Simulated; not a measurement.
# Be: single points about a listed cell

Aim: see how energy, forces, stress and gap of Be answer to random distortions, further strains and shifts, swapped elements, distortions that keep the symmetry, other functionals. Nothing is relaxed unless a step says so.

The COD cell was measured well above room temperature, so it is larger than a cold one.

Computed with an electronic-structure code (DFT PBE, scalar-relativistic, plane waves, PAW, unless a step's input says otherwise).

1 further run of the same task is left out (set aside as unsound or not needed).

### 1 The system as given

It takes space group P6_3/mmc (No. 194, hexagonal). Conventional cell: a = 2.300 Å, b = 2.300 Å, c = 3.601 Å, α = 90.00°, β = 90.00°, γ = 120.00°. Be (site symmetry -6m2) is surrounded by 12 Be at 2.24 to 2.30 Å.

Coordinates:

```
Be
1.0
     2.29950    0.00000    0.00000
    -1.14975    1.99143    0.00000
     0.00000    0.00000    3.60090
Be
2
Direct
  0.33333 0.66667 0.25000
  0.66667 0.33333 0.75000
```

The structure comes from the Crystallography Open Database.

### 2 A distortion that keeps the symmetry

What differs from the listed cell: strain xx, yy, zz, yz, xz, xy = +3.2, +3.2, -5.8, +0.0, +0.0, +0.0 %.

input.yaml

```yaml
crystal:
  lattice:
    - [2.3734539687, 0.0, 0.0]
    - [-1.1867269844, 2.0554714317, 0.0]
    - [0.0, 0.0, 3.392623944]
  atoms:
    - { symbol: Be, position: [0.3333333333, 0.6666666667, 0.25] }
    - { symbol: Be, position: [0.6666666667, 0.3333333333, 0.75] }
basis:
  ecutwfc: 420
kpoints:
  mp_grid: { grid: [21, 21, 12] }
hamiltonian:
  xc: pbe
scf:
  occupations: { method: gaussian, width: 0.1 }
output:
  forces: true
  stress: true
  eigenvalues: true
```

Output (excerpt; [...] marks lines left out):

```text
Warning: RAYON_NUM_THREADS=1 ignored (pool sized by the plan → 1); use --threads N
[...]
Pseudopotentials: kind: paw
Pseudopotential: Be, paw, valence charge 2, recommended cutoff 420 eV (normal), Be.paw
Functional definition: PBE
[...]
Crystal: 2 atoms, lattice volume = 16.551 Å³
Basis set: ecut = 420 eV, 299 PW (Γ), exchange–correlation on 32×32×48 points (8 copies of the dense FFT grid, shifted against one another)
Bands: 6, of which v1, the nominal top of the filled ones, is band 2 counted from 1 (1 counted from 0)
Symmetry: 24 space group operations
Space group: P63/mmc (ITA 194), of the structure as read, at distance tolerance 2.5e-5 Å
k-points: 336 of 5292
[...]
SCF iter   1: F=—  HF=-185.425213 eV  |F-HF|=—  |Δ(HF+E_count)|=         —  Δρ=9.23e-4  dr2=8.23e-5  ethr=1.77e-3  ⟨swp⟩=5.4  Hψ=17622  notcnv=0
[...]
SCF iter   6: F=-185.425222 eV  HF=-185.425222 eV  |F-HF|=0.00e0  |Δ(HF+E_count)|=  6.25e-13  Δρ=2.78e-8  dr2=7.10e-14  ethr=1.00e-12  ⟨swp⟩=1.0  Hψ=5103  notcnv=0
[...]
SCF converged after 6 iterations
Free energy (F): -185.425222 eV
[...]
E sigma→0 (E₀):  -185.424821 eV
Entropy (-TS):   -0.000801 eV (-0.401 meV/atom)
Fermi energy:    7.463999 eV
[...]
--- Forces (eV/Å), atoms counted from 1 ---
  atom   1  Be     0.00000000     0.00000000     0.00000000
  atom   2  Be    -0.00000000    -0.00000000     0.00000000
[...]
--- Stress (GPa, compression-positive) ---
      -11.843108      -0.000000       0.000000
       -0.000000     -11.843108       0.000000
        0.000000       0.000000      14.161269
  P = ⅓ Tr σ = -3.1750 GPa (-31.750 kbar)
--- Band table (eV; the first three rows and the last of 336) ---
  k-point 0: bands = ["-3.3847", "4.3947", "10.3502", "21.2630", "21.2630", "24.5270"]
[...]
```

Wall time 2.2 s (1 thread of an Arm CPU, shared host); peak memory 0.3 GiB.

### 3 A random distortion, cell strained

The change: strain xx, yy, zz, yz, xz, xy = +1.3, +3.0, +1.6, +0.8, +0.2, -0.1 %; atoms moved by 0.06 Å root mean square, at most 0.06 Å.

input.yaml

```yaml
crystal:
  lattice:
    - [2.329694446, -0.0016556414, 0.003518238]
    - [-1.1662810506, 2.0514202559, 0.0141125552]
    - [0.005509377, 0.028699173, 3.659558661]
  atoms:
    - { symbol: Be, position: [0.3377024374, 0.6845633798, 0.2369199367] }
    - { symbol: Be, position: [0.6622975626, 0.3154366202, 0.7630800633] }
basis:
  ecutwfc: 420
kpoints:
  mp_grid: { grid: [18, 18, 10] }
hamiltonian:
  xc: pbe
scf:
  occupations: { method: gaussian, width: 0.1 }
output:
  forces: true
  stress: true
  eigenvalues: true
  populations: true
```

Output (excerpt; [...] marks lines left out):

```text
Warning: RAYON_NUM_THREADS=1 ignored (pool sized by the plan → 1); use --threads N
[...]
[... 3 set-up lines as earlier in the session ...]
[...]
Crystal: 2 atoms, lattice volume = 17.482 Å³
Basis set: ecut = 420 eV, 317 PW (Γ), exchange–correlation on 32×32×50 points (8 copies of the dense FFT grid, shifted against one another)
Bands: 6, of which v1, the nominal top of the filled ones, is band 2 counted from 1 (1 counted from 0)
Symmetry: 2 space group operations
Space group: P-1 (ITA 2), of the structure as read, at distance tolerance 2.6e-5 Å
k-points: 1624 of 3240
[...]
SCF iter   1: F=—  HF=-185.424954 eV  |F-HF|=—  |Δ(HF+E_count)|=         —  Δρ=7.69e-4  dr2=6.51e-5  ethr=1.77e-3  ⟨swp⟩=5.4  Hψ=85323  notcnv=0
[...]
SCF iter   6: F=-185.425039 eV  HF=-185.425039 eV  |F-HF|=3.88e-11  |Δ(HF+E_count)|=   1.73e-9  Δρ=4.29e-7  dr2=4.88e-11  ethr=6.22e-11  ⟨swp⟩=1.7  Hψ=27211  notcnv=0
[...]
SCF converged after 6 iterations
Free energy (F): -185.425039 eV
[...]
E sigma→0 (E₀):  -185.424319 eV
Entropy (-TS):   -0.001440 eV (-0.720 meV/atom)
Fermi energy:    7.307793 eV
[...]
--- Forces (eV/Å), atoms counted from 1 ---
  atom   1  Be     0.05448553    -0.23893351     0.60599590
  atom   2  Be    -0.05448553     0.23893351    -0.60599590
[...]
--- Stress (GPa, compression-positive) ---
      -10.419639       0.556832      -0.251234
        0.556832     -10.985822      -3.050481
       -0.251234      -3.050481      -7.468906
  P = ⅓ Tr σ = -9.6248 GPa (-96.248 kbar)
--- Band table (eV; the first three rows and the last of 1624) ---
  k-point 0: bands = ["-3.5831", "3.2455", "8.1498", "21.3424", "22.1989", "24.3002"]
[...]
--- Löwdin populations: 2 sites ---
  site symbol       q [e]
     0     Be      1.2574
     1     Be      1.2574
  spilling = 0.371287 (of n_electrons = 4.000000)
```

Run time: 15 s. Hardware: 1 thread of an Arm CPU, shared host; peak memory 0.48 GiB.

By site:

| atom | Löwdin electrons |
| --- | --- |
| Be1 | 1.26 |
| Be2 | 1.26 |

The Löwdin counts miss 1.49 of the 4 electrons, which the atomic orbitals do not span, so they are no charges.

### 4 Random moves and strain, cell strained

What differs from the listed cell: strain xx, yy, zz, yz, xz, xy = -2.8, -0.9, -4.8, +0.5, -0.1, +0.6 %; atoms moved by 0.15 Å root mean square, at most 0.15 Å.

input.yaml

```yaml
crystal:
  lattice:
    - [2.23585177, 0.0146938177, -0.002276507]
    - [-1.1052006656, 1.9659582392, 0.0102191612]
    - [-0.003564891, 0.016420104, 3.426652449]
  atoms:
    - { symbol: Be, position: [0.314206891, 0.6303359375, 0.2135146769] }
    - { symbol: Be, position: [0.685793109, 0.3696640625, 0.7864853231] }
basis:
  ecutwfc: 420
kpoints:
  mp_grid: { grid: [18, 18, 10] }
hamiltonian:
  xc: pbe
scf:
  occupations: { method: gaussian, width: 0.1 }
output:
  forces: true
  stress: true
  eigenvalues: true
```

Output (excerpt; [...] marks lines left out):

```text
Warning: RAYON_NUM_THREADS=1 ignored (pool sized by the plan → 1); use --threads N
[...]
[... 3 set-up lines as earlier in the session ...]
[...]
Crystal: 2 atoms, lattice volume = 15.117 Å³
Basis set: ecut = 420 eV, 299 PW (Γ), exchange–correlation on 30×32×48 points (8 copies of the dense FFT grid, shifted against one another)
Bands: 6, of which v1, the nominal top of the filled ones, is band 2 counted from 1 (1 counted from 0)
[... 1 set-up line as earlier in the session ...]
Space group: P-1 (ITA 2), of the structure as read, at distance tolerance 2.5e-5 Å
k-points: 1624 of 3240
[...]
SCF iter   1: F=—  HF=-185.113636 eV  |F-HF|=—  |Δ(HF+E_count)|=         —  Δρ=1.64e-3  dr2=2.86e-4  ethr=1.77e-3  ⟨swp⟩=5.4  Hψ=85572  notcnv=0
[...]
SCF iter   6: F=-185.114336 eV  HF=-185.114336 eV  |F-HF|=2.73e-11  |Δ(HF+E_count)|=   3.75e-9  Δρ=4.60e-7  dr2=4.14e-11  ethr=2.10e-10  ⟨swp⟩=1.7  Hψ=27699  notcnv=0
[...]
SCF converged after 6 iterations
Free energy (F): -185.114336 eV
[...]
E sigma→0 (E₀):  -185.113652 eV
Entropy (-TS):   -0.001369 eV (-0.685 meV/atom)
Fermi energy:    8.374149 eV
[...]
--- Forces (eV/Å), atoms counted from 1 ---
  atom   1  Be    -0.01320887     0.62405886     2.72332727
  atom   2  Be     0.01320887    -0.62405886    -2.72332727
[...]
--- Stress (GPa, compression-positive) ---
       14.425679      -0.922019       0.179768
       -0.922019      -2.191060       4.080767
        0.179768       4.080767      29.573913
  P = ⅓ Tr σ = 13.9362 GPa (139.362 kbar)
--- Band table (eV; the first three rows and the last of 1624) ---
  k-point 0: bands = ["-3.0837", "4.5032", "10.0389", "23.6966", "24.5295", "26.1996"]
[...]
```

Run time: 11 s. Hardware: 1 thread of an Arm CPU, shared host; peak memory 0.47 GiB.

### 5 A change within the space group

What differs from the listed cell: strain xx, yy, zz, yz, xz, xy = -0.9, -0.9, -9.9, +0.0, +0.0, +0.0 %.

input.yaml

```yaml
crystal:
  lattice:
    - [2.2782775816, 0.0, 0.0]
    - [-1.1391387908, 1.9730462625, 0.0]
    - [0.0, 0.0, 3.243582693]
  atoms:
    - { symbol: Be, position: [0.3333333333, 0.6666666667, 0.25] }
    - { symbol: Be, position: [0.6666666667, 0.3333333333, 0.75] }
basis:
  ecutwfc: 420
kpoints:
  mp_grid: { grid: [21, 21, 12] }
hamiltonian:
  xc: pbe
scf:
  occupations: { method: gaussian, width: 0.1 }
output:
  forces: true
  stress: true
  eigenvalues: true
  populations: true
```

Output (excerpt; [...] marks lines left out):

```text
Warning: RAYON_NUM_THREADS=1 ignored (pool sized by the plan → 1); use --threads N
[...]
[... 3 set-up lines as earlier in the session ...]
[...]
Crystal: 2 atoms, lattice volume = 14.580 Å³
Basis set: ecut = 420 eV, 299 PW (Γ), exchange–correlation on 32×32×48 points (8 copies of the dense FFT grid, shifted against one another)
Bands: 6, of which v1, the nominal top of the filled ones, is band 2 counted from 1 (1 counted from 0)
[... 1 set-up line as earlier in the session ...]
Space group: P63/mmc (ITA 194), of the structure as read, at distance tolerance 2.4e-5 Å
k-points: 336 of 5292
[...]
SCF iter   1: F=—  HF=-185.359256 eV  |F-HF|=—  |Δ(HF+E_count)|=         —  Δρ=1.85e-3  dr2=3.26e-4  ethr=1.77e-3  ⟨swp⟩=5.3  Hψ=17455  notcnv=0
[...]
SCF iter   6: F=-185.359218 eV  HF=-185.359218 eV  |F-HF|=1.14e-13  |Δ(HF+E_count)|=  1.08e-12  Δρ=1.25e-8  dr2=1.48e-14  ethr=1.00e-12  ⟨swp⟩=1.0  Hψ=5123  notcnv=0
[...]
SCF converged after 6 iterations
Free energy (F): -185.359218 eV
[...]
E sigma→0 (E₀):  -185.358826 eV
Entropy (-TS):   -0.000785 eV (-0.393 meV/atom)
Fermi energy:    8.610172 eV
[...]
--- Forces (eV/Å), atoms counted from 1 ---
  atom   1  Be    -0.00000000     0.00000000     0.00000000
  atom   2  Be     0.00000000    -0.00000000     0.00000000
[...]
--- Stress (GPa, compression-positive) ---
        1.633596      -0.000000       0.000000
       -0.000000       1.633596       0.000000
        0.000000       0.000000      39.118630
  P = ⅓ Tr σ = 14.1286 GPa (141.286 kbar)
--- Band table (eV; the first three rows and the last of 336) ---
  k-point 0: bands = ["-2.8868", "5.2900", "12.1206", "23.7875", "23.7875", "27.3414"]
[...]
--- Löwdin populations: 2 sites ---
  site symbol       q [e]
     0     Be      1.2896
     1     Be      1.2896
  spilling = 0.355188 (of n_electrons = 4.000000)
```

Run time: 2.8 s. Hardware: 1 thread of an Arm CPU, shared host; peak memory 0.3 GiB.

Per atom:

| atom | Löwdin electrons |
| --- | --- |
| Be1 | 1.29 |
| Be2 | 1.29 |

The Löwdin counts miss 1.42 of the 4 electrons, which the atomic orbitals do not span, so they are no charges.

### 6 A distortion that keeps the symmetry

What differs from the listed cell: strain xx, yy, zz, yz, xz, xy = +3.0, +3.0, +1.5, +0.0, +0.0, +0.0 %.

input.yaml, as its differences from that of step 5:

```diff
@@ -2,5 +2,5 @@
   lattice:
-    - [2.2782775816, 0.0, 0.0]
-    - [-1.1391387908, 1.9730462625, 0.0]
-    - [0.0, 0.0, 3.243582693]
+    - [2.3677971939, 0.0, 0.0]
+    - [-1.183898597, 2.0505725209, 0.0]
+    - [0.0, 0.0, 3.65383323]
   atoms:
```

Output (excerpt; [...] marks lines left out):

```text
Warning: RAYON_NUM_THREADS=1 ignored (pool sized by the plan → 1); use --threads N
[...]
[... 3 set-up lines as earlier in the session ...]
[...]
Crystal: 2 atoms, lattice volume = 17.741 Å³
Basis set: ecut = 420 eV, 313 PW (Γ), exchange–correlation on 32×32×50 points (8 copies of the dense FFT grid, shifted against one another)
Bands: 6, of which v1, the nominal top of the filled ones, is band 2 counted from 1 (1 counted from 0)
[... 1 set-up line as earlier in the session ...]
Space group: P63/mmc (ITA 194), of the structure as read, at distance tolerance 2.6e-5 Å
k-points: 336 of 5292
[...]
SCF iter   1: F=—  HF=-185.446191 eV  |F-HF|=—  |Δ(HF+E_count)|=         —  Δρ=6.49e-4  dr2=3.70e-5  ethr=1.77e-3  ⟨swp⟩=5.4  Hψ=17660  notcnv=0
[...]
SCF iter   6: F=-185.446199 eV  HF=-185.446199 eV  |F-HF|=5.68e-14  |Δ(HF+E_count)|=  2.27e-12  Δρ=2.87e-8  dr2=8.58e-14  ethr=1.00e-12  ⟨swp⟩=1.0  Hψ=5056  notcnv=0
[...]
SCF converged after 6 iterations
Free energy (F): -185.446199 eV
[...]
E sigma→0 (E₀):  -185.445384 eV
Entropy (-TS):   -0.001631 eV (-0.815 meV/atom)
Fermi energy:    7.075454 eV
[...]
--- Forces (eV/Å), atoms counted from 1 ---
  atom   1  Be     0.00000000     0.00000000     0.00000000
  atom   2  Be    -0.00000000     0.00000000     0.00000000
[...]
--- Stress (GPa, compression-positive) ---
      -12.724768       0.000000       0.000000
        0.000000     -12.724768       0.000000
        0.000000       0.000000      -8.920581
  P = ⅓ Tr σ = -11.4567 GPa (-114.567 kbar)
--- Band table (eV; the first three rows and the last of 336) ---
  k-point 0: bands = ["-3.6212", "3.2290", "8.1819", "21.3270", "21.3270", "24.0601"]
[...]
--- Löwdin populations: 2 sites ---
  site symbol       q [e]
     0     Be      1.2579
     1     Be      1.2579
  spilling = 0.371074 (of n_electrons = 4.000000)
```

Wall time 3.1 s (1 thread of an Arm CPU, shared host); peak memory 0.31 GiB.

Site by site:

| atom | Löwdin electrons |
| --- | --- |
| Be1 | 1.26 |
| Be2 | 1.26 |

The Löwdin counts miss 1.48 of the 4 electrons, which the atomic orbitals do not span, so they are no charges.

(Continued in part 2 of 2.)
